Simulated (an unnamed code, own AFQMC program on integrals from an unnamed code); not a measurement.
# The arsenic atom (quartet): AFQMC on the coupled-cluster ladder, aug-cc-pVTZ

How near does AFQMC come to the top of the ladder for the arsenic atom (quartet)?

The runs use the unnamed code, Gaussian basis, and an in-house AFQMC program on its integrals; all values are calculated; aug-cc-pVTZ, frozen cores.

Plan: Full CI; PBE (unrestricted); r2SCAN (unrestricted); PBE0 (unrestricted); B3LYP (unrestricted); CCSD(T) on UHF; wB97M-V (unrestricted); B2PLYP (unrestricted); Full CI; Full CI (sextet); CCSDT(Q) on UHF; Phaseless AFQMC, CISD trial on UHF; Phaseless AFQMC, single-determinant trial on UHF; Free-projection AFQMC, CISD trial on UHF.

### Step 1. The atom

A free atom, in its lowest state of this spin that the program finds. No spin-orbit coupling is included. The filled d shell of As may be among the frozen orbitals whatever the setting's name suggests; the logs give the count.

1 atom, charge 0, spin multiplicity 4.

### Step 2. Full CI

The input, in.yaml:

```yaml
crystal:
  periodic: [false, false, false]
  atoms:
    - {symbol: As, position_ang: [0.000000, 0.000000, 0.000000]}
basis:
  gaussian: {orbitals: aug-cc-pVTZ}
magnetization: {spin_polarized: false, initial_magnetization: 3}
correlation: {method: fci, electrons: outside_noble_gas}
```

On the command line:

```console
dft run in.yaml --threads 1 --pin off --events-out ev --progress --plain --max-ram 24576MiB --backend cuda --devices 0, --max-vram 18GiB
```

What it wrote:

```text
Functional definition: HF
  name "HF"
  cite "Fock, Z. Phys. 61, 126 (1930) doi:10.1007/BF01340294"
  parent pbe
  exchange = exact_x
  correlation = 0
543 factors; integrals over basis functions are off by at most 3.1e-8 eV
mean field evaluation 1: about -60796.2957 eV, gradient 4.2e0 eV
mean field evaluation 2: about -60796.2958 eV, gradient 4.2e0 eV
mean field evaluation 4: about -60796.6575 eV, gradient 6.6e-1 eV
mean field evaluation 8: about -60796.6610 eV, gradient 1.7e-2 eV
mean field -60796.66104782 eV, -2234.2360840504 hartree, gradient 2.2e-6 eV, S^2 3.750000; 0 other end points of the search recorded, 0 dependent functions left out
mean field evaluation 16: about -60796.5875 eV, gradient 3.5e0 eV
14 core orbitals not correlated: weight in the atoms' cores, before any rotation towards them, 1.000 or more for the frozen orbitals, at most 0.000 for the correlated occupied ones
reference -60796.66104782 eV, -2234.2360840504 hartree; 4, 1 occupied and 41, 44 virtual orbitals, 543 factors
state -60799.13234512 eV, -2234.3269025511 hartree
Total energy: -60799.13234512 eV, -2234.3269025511 hartree
```

Wall time 48 s (1 × NVIDIA H100 80GB HBM3 with 1 thread of AMD EPYC 7R13 (Zen 3), shared host); peak host memory 1.6 GiB.

From the report: 840,028 determinants, symmetry Au.

### Step 3. PBE (unrestricted)

The input, in.yaml:

```yaml
crystal:
  periodic: [false, false, false]
  atoms:
    - {symbol: As, position_ang: [0.000000, 0.000000, 0.000000]}
basis:
  gaussian: {orbitals: aug-cc-pVTZ}
magnetization: {spin_polarized: true, initial_magnetization: 3}
hamiltonian: {xc: {name: PBE}}
output: {orbitals: {seedname: orbitals}}
```

On the command line:

```console
dft run in.yaml --threads 1 --pin off --events-out ev --progress --plain --max-ram 8192MiB --backend cpu
```

What it wrote:

```text
Functional definition: PBE
  name "PBE"
  cite "Perdew, Burke & Ernzerhof, Phys. Rev. Lett. 77, 3865 (1996) doi:10.1103/PhysRevLett.77.3865"
  parent pbe
  parameter kappa = 0.804
  parameter beta = 0.06672455060314922
  exchange = pbe_x(kappa = kappa, mu = beta*pi^2/3)
  correlation = pbe_c(beta = beta)
417 factors; their error is unknown
mean field evaluation 1: about -60831.2811 eV, gradient 5.9e0 eV
mean field evaluation 2: about -60831.3820 eV, gradient 2.8e0 eV
mean field evaluation 4: about -60831.4036 eV, gradient 7.2e-2 eV
mean field evaluation 8: about -60831.3940 eV, gradient 2.3e-5 eV
mean field -60831.39403817 eV, -2235.5124979030 hartree, gradient 2.1e-5 eV, S^2 3.750522; 0 other end points of the search recorded, 0 dependent functions left out
reference -60831.39408485 eV, -2235.5124996183 hartree; 18, 15 occupied and 41, 44 virtual orbitals, 417 factors
Total energy: -60831.39408485 eV, -2235.5124996183 hartree
```

Wall time 0.82 s (1 thread of AMD EPYC 7R13 (Zen 3), shared host); peak memory 1.6 GiB.

From the report: ⟨S²⟩ of the determinant 3.751 (pure quartet: 3.75).

### Step 4. r2SCAN (unrestricted)

Edit in.yaml of step 3 so:

```diff
@@ -7,3 +7,2 @@
 magnetization: {spin_polarized: true, initial_magnetization: 3}
-hamiltonian: {xc: {name: PBE}}
-output: {orbitals: {seedname: orbitals}}
+hamiltonian: {xc: {name: r2SCAN}}
```

Launched as before.

What it wrote:

```text
Functional definition: r2SCAN
  name "r2SCAN"
  cite "Furness, Kaplan, Ning, Perdew & Sun, J. Phys. Chem. Lett. 11, 8208 (2020) doi:10.1021/acs.jpclett.0c02405"
  cite "Furness, Kaplan, Ning, Perdew & Sun, J. Phys. Chem. Lett. 11, 9248 (2020) doi:10.1021/acs.jpclett.0c03077"
  parent r2scan
  parameter k0 = 0.174
  parameter k1 = 0.065
  parameter a1 = 4.9479
  exchange = r2scan_x(k0 = k0, k1 = k1, a1 = a1)
  correlation = r2scan_c
417 factors; their error is unknown
mean field evaluation 1: about -60840.2795 eV, gradient 4.0e0 eV
mean field evaluation 2: about -60840.3550 eV, gradient 1.0e0 eV
mean field evaluation 4: about -60840.3608 eV, gradient 8.5e-2 eV
mean field evaluation 8: about -60840.3508 eV, gradient 4.6e-4 eV
mean field -60840.35077591 eV, -2235.8416519437 hartree, gradient 3.0e-6 eV, S^2 3.750702; 0 other end points of the search recorded, 0 dependent functions left out
reference -60840.35078833 eV, -2235.8416524002 hartree; 18, 15 occupied and 41, 44 virtual orbitals, 417 factors
Total energy: -60840.35078833 eV, -2235.8416524002 hartree
```

It took 1.5 s on 1 thread of AMD EPYC 7R13 (Zen 3), shared host; peak memory 1.6 GiB.

From the report: ⟨S²⟩ of the determinant 3.751 (pure quartet: 3.75).

### Step 5. PBE0 (unrestricted)

Edit in.yaml of step 4 so:

```diff
@@ -7,2 +7,3 @@
 magnetization: {spin_polarized: true, initial_magnetization: 3}
-hamiltonian: {xc: {name: r2SCAN}}
+hamiltonian: {xc: {name: PBE0}}
+output: {orbitals: {seedname: orbitals}}
```

Same command.

What it wrote:

```text
Functional definition: PBE0
  name "PBE0"
  cite "Adamo & Barone, J. Chem. Phys. 110, 6158 (1999) doi:10.1063/1.478522"
  cite "Perdew, Burke & Ernzerhof, Phys. Rev. Lett. 77, 3865 (1996) doi:10.1103/PhysRevLett.77.3865"
  parent pbe
  parameter a = 0.25
  parameter kappa = 0.804
  parameter beta = 0.06672455060314922
  exchange = (1 - a)*pbe_x(kappa = kappa, mu = beta*pi^2/3) + a*exact_x
  correlation = pbe_c(beta = beta)
371 factors; integrals over basis functions are off by at most 1.4e-4 eV
mean field evaluation 1: about -60833.2213 eV, gradient 3.2e0 eV
mean field evaluation 2: about -60833.2674 eV, gradient 6.7e-1 eV
mean field evaluation 4: about -60833.2704 eV, gradient 6.7e-2 eV
mean field evaluation 8: about -60833.2705 eV, gradient 9.1e-5 eV
mean field -60833.27045643 eV, -2235.5814550020 hartree, gradient 1.2e-5 eV, S^2 3.750563; 0 other end points of the search recorded, 0 dependent functions left out
reference -60833.27048813 eV, -2235.5814561671 hartree; 18, 15 occupied and 41, 44 virtual orbitals, 371 factors
Total energy: -60833.27048813 eV, -2235.5814561671 hartree
```

Run time: 1 s. Hardware: 1 thread of AMD EPYC 7R13 (Zen 3), shared host; peak memory 1.6 GiB.

From the report: ⟨S²⟩ of the determinant 3.751 (pure quartet: 3.75).

### Step 6. B3LYP (unrestricted)

Edit in.yaml of step 5 so:

```diff
@@ -7,3 +7,2 @@
 magnetization: {spin_polarized: true, initial_magnetization: 3}
-hamiltonian: {xc: {name: PBE0}}
-output: {orbitals: {seedname: orbitals}}
+hamiltonian: {xc: {name: B3LYP}}
```

Launched as before.

What it wrote (excerpt; [...] marks lines left out):

```text
Functional definition: B3LYP
  name "B3LYP"
  cite "Stephens, Devlin, Chabalowski & Frisch, J. Phys. Chem. 98, 11623 (1994) doi:10.1021/j100096a001"
  cite "Becke, Phys. Rev. A 38, 3098 (1988) doi:10.1103/PhysRevA.38.3098"
  cite "Lee, Yang & Parr, Phys. Rev. B 37, 785 (1988) doi:10.1103/PhysRevB.37.785"
  cite "Vosko, Wilk & Nusair, Can. J. Phys. 58, 1200 (1980) doi:10.1139/p80-159"
[...]
371 factors; integrals over basis functions are off by at most 1.4e-4 eV
[...]
mean field -60841.70707862 eV, -2235.8914951492 hartree, gradient 6.6e-5 eV, S^2 3.750453; 0 other end points of the search recorded, 0 dependent functions left out
reference -60841.70724995 eV, -2235.8915014452 hartree; 18, 15 occupied and 41, 44 virtual orbitals, 371 factors
Total energy: -60841.70724995 eV, -2235.8915014452 hartree
```

Wall time 1.1 s (1 thread of AMD EPYC 7R13 (Zen 3), shared host); peak memory 1.6 GiB.

From the report: ⟨S²⟩ of the determinant 3.750 (pure quartet: 3.75).

### Step 7. CCSD(T) on UHF

Edit in.yaml of step 6 so:

```diff
@@ -7,2 +7,2 @@
 magnetization: {spin_polarized: true, initial_magnetization: 3}
-hamiltonian: {xc: {name: B3LYP}}
+correlation: {method: ccsd_t, electrons: outside_noble_gas, hamiltonian_folder: ham}
```

On the command line:

```console
dft run in.yaml --threads 1 --pin off --events-out ev --progress --plain --max-ram 24576MiB --backend cuda --devices 0, --max-vram 18GiB
```

What it wrote (excerpt; [...] marks lines left out):

```text
Functional definition: HF
  name "HF"
  cite "Fock, Z. Phys. 61, 126 (1930) doi:10.1007/BF01340294"
  parent pbe
[...]
371 factors; integrals over basis functions are off by at most 1.4e-4 eV
[...]
mean field -60796.69179966 eV, -2234.2372141595 hartree, gradient 2.8e-6 eV, S^2 3.751045; 0 other end points of the search recorded, 0 dependent functions left out
14 core orbitals not correlated: weight in the atoms' cores, before any rotation towards them, 1.000 or more for the frozen orbitals, at most 0.000 for the correlated occupied ones
reference -60796.69179966 eV, -2234.2372141595 hartree; 4, 1 occupied and 41, 44 virtual orbitals, 371 factors
second order -1.97048267 eV of doubles, -0.00000000 eV of singles
cycle   1  -2.27679735 eV  change   -3.1e-1 eV  update   3.8e-2
[...]
cycle   7  -2.35696126 eV  change    1.6e-6 eV  update   4.7e-6
perturbative correction -0.08264227 eV, -0.0030370473 hartree
Total energy: -60799.13140318 eV, -2234.3268679354 hartree
```

Run time: 5.5 s. Hardware: 1 × NVIDIA H100 80GB HBM3 with 1 thread of AMD EPYC 7R13 (Zen 3), shared host; peak host memory 1.6 GiB.

From the report: ⟨S²⟩ of the determinant 3.751 (pure quartet: 3.75); correlation -2.4396 eV; T1 0.003; largest double amplitude 0.03.

This run also writes the integrals to the folder ham.

### Step 8. wB97M-V (unrestricted)

The input, in.yaml:

```yaml
crystal:
  periodic: [false, false, false]
  atoms:
    - {symbol: As, position_ang: [0.000000, 0.000000, 0.000000]}
basis:
  gaussian: {orbitals: aug-cc-pVTZ}
magnetization: {spin_polarized: true, initial_magnetization: 3}
hamiltonian: {xc: {name: wB97M-V}}
output: {orbitals: {seedname: orbitals}}
```

On the command line:

```console
dft run in.yaml --threads 1 --pin off --events-out ev --progress --plain --max-ram 8192MiB --backend cpu
```

What it wrote (excerpt; [...] marks lines left out):

```text
Functional definition: wB97M-V
  name "wB97M-V"
  cite "Mardirossian & Head-Gordon, J. Chem. Phys. 144, 214110 (2016) doi:10.1063/1.4952647"
  cite "Becke, J. Chem. Phys. 107, 8554 (1997) doi:10.1063/1.475007"
  cite "Vydrov & Van Voorhis, J. Chem. Phys. 133, 244103 (2010) doi:10.1063/1.3521275"
  # Of w^i u^j: cxij and so on, Table III.
[...]
  gx(w, u) = 1 - cx + cx01*u + cx10*w
  gss(w, u) = css00 + css04*u^4 + css10*w + css20*w^2 + css43*w^4*u^3
  gos(w, u) = cos00 + cos10*w + (cos20 + cos21*u)*w^2 + (cos60 + cos61*u)*w^6
[...]
      + integral(e_c_pw_mod_opposite_spin*gos(b97_w_opposite, b97_u_opposite)) + vv10(b, c)
371 factors; integrals over basis functions are off by at most 1.4e-4 eV
104 factors; integrals over basis functions are off by at most 6.9e-5 eV
[...]
mean field -60837.34142175 eV, -2235.7310602183 hartree, gradient 6.2e-5 eV, S^2 3.750556; 0 other end points of the search recorded, 0 dependent functions left out
reference -60837.34146473 eV, -2235.7310617975 hartree; 18, 15 occupied and 41, 44 virtual orbitals, 371 factors
Total energy: -60837.34146473 eV, -2235.7310617975 hartree
```

Run time: 2.9 s. Hardware: 1 thread of AMD EPYC 7R13 (Zen 3), shared host; peak memory 1.6 GiB.

From the report: ⟨S²⟩ of the determinant 3.751 (pure quartet: 3.75).

### Step 9. B2PLYP (unrestricted)

Edit in.yaml of step 8 so:

```diff
@@ -7,3 +7,3 @@
 magnetization: {spin_polarized: true, initial_magnetization: 3}
-hamiltonian: {xc: {name: wB97M-V}}
-output: {orbitals: {seedname: orbitals}}
+hamiltonian: {xc: {name: B2PLYP}}
+correlation: {electrons: outside_noble_gas}
```

Launched as before.

What it wrote (excerpt; [...] marks lines left out):

```text
Functional definition: B2PLYP
  name "B2PLYP"
  cite "Grimme, J. Chem. Phys. 124, 034108 (2006) doi:10.1063/1.2148954"
  cite "Becke, Phys. Rev. A 38, 3098 (1988) doi:10.1103/PhysRevA.38.3098"
  cite "Lee, Yang & Parr, Phys. Rev. B 37, 785 (1988) doi:10.1103/PhysRevB.37.785"
[...]
371 factors; integrals over basis functions are off by at most 1.4e-4 eV
[...]
mean field -60828.86005484 eV, -2235.4193757330 hartree, gradient 9.2e-7 eV, S^2 3.750594; 0 other end points of the search recorded, 0 dependent functions left out
14 core orbitals not correlated: weight in the atoms' cores, before any rotation towards them, 1.000 or more for the frozen orbitals, at most 0.000 for the correlated occupied ones
reference -60828.86015873 eV, -2235.4193795512 hartree; 4, 1 occupied and 41, 44 virtual orbitals, 371 factors
second order -2.40883385 eV of doubles, -0.00000000 eV of singles
Total energy: -60829.51054387 eV, -2235.4432807643 hartree
```

Wall time 1.1 s (1 thread of AMD EPYC 7R13 (Zen 3), shared host); peak memory 1.6 GiB.

From the report: ⟨S²⟩ of the determinant 3.751 (pure quartet: 3.75).

### Step 10. Full CI

The input, in.yaml:

```yaml
hamiltonian:
  integrals:
    folder: ../ham
correlation: {method: fci}
```

On the command line:

```console
dft run in.yaml --threads 1 --pin off --events-out ev --progress --plain --max-ram 24576MiB --backend cuda --devices 0, --max-vram 18GiB
```

What it wrote:

```text
Functional definition: HF
  name "HF"
  cite "Fock, Z. Phys. 61, 126 (1930) doi:10.1007/BF01340294"
  parent pbe
  exchange = exact_x
  correlation = 0
reference -60796.69179966 eV, -2234.2372141595 hartree; 4, 1 occupied and 41, 44 virtual orbitals, 371 factors
state -60799.15094413 eV, -2234.3275860521 hartree
Total energy: -60799.15094413 eV, -2234.3275860521 hartree
```

Run time: 36 s. Hardware: 1 × NVIDIA H100 80GB HBM3 with 1 thread of AMD EPYC 7R13 (Zen 3), shared host; peak host memory 1.6 GiB.

From the report: 6,704,775 determinants.

[end of part 1 of 2]
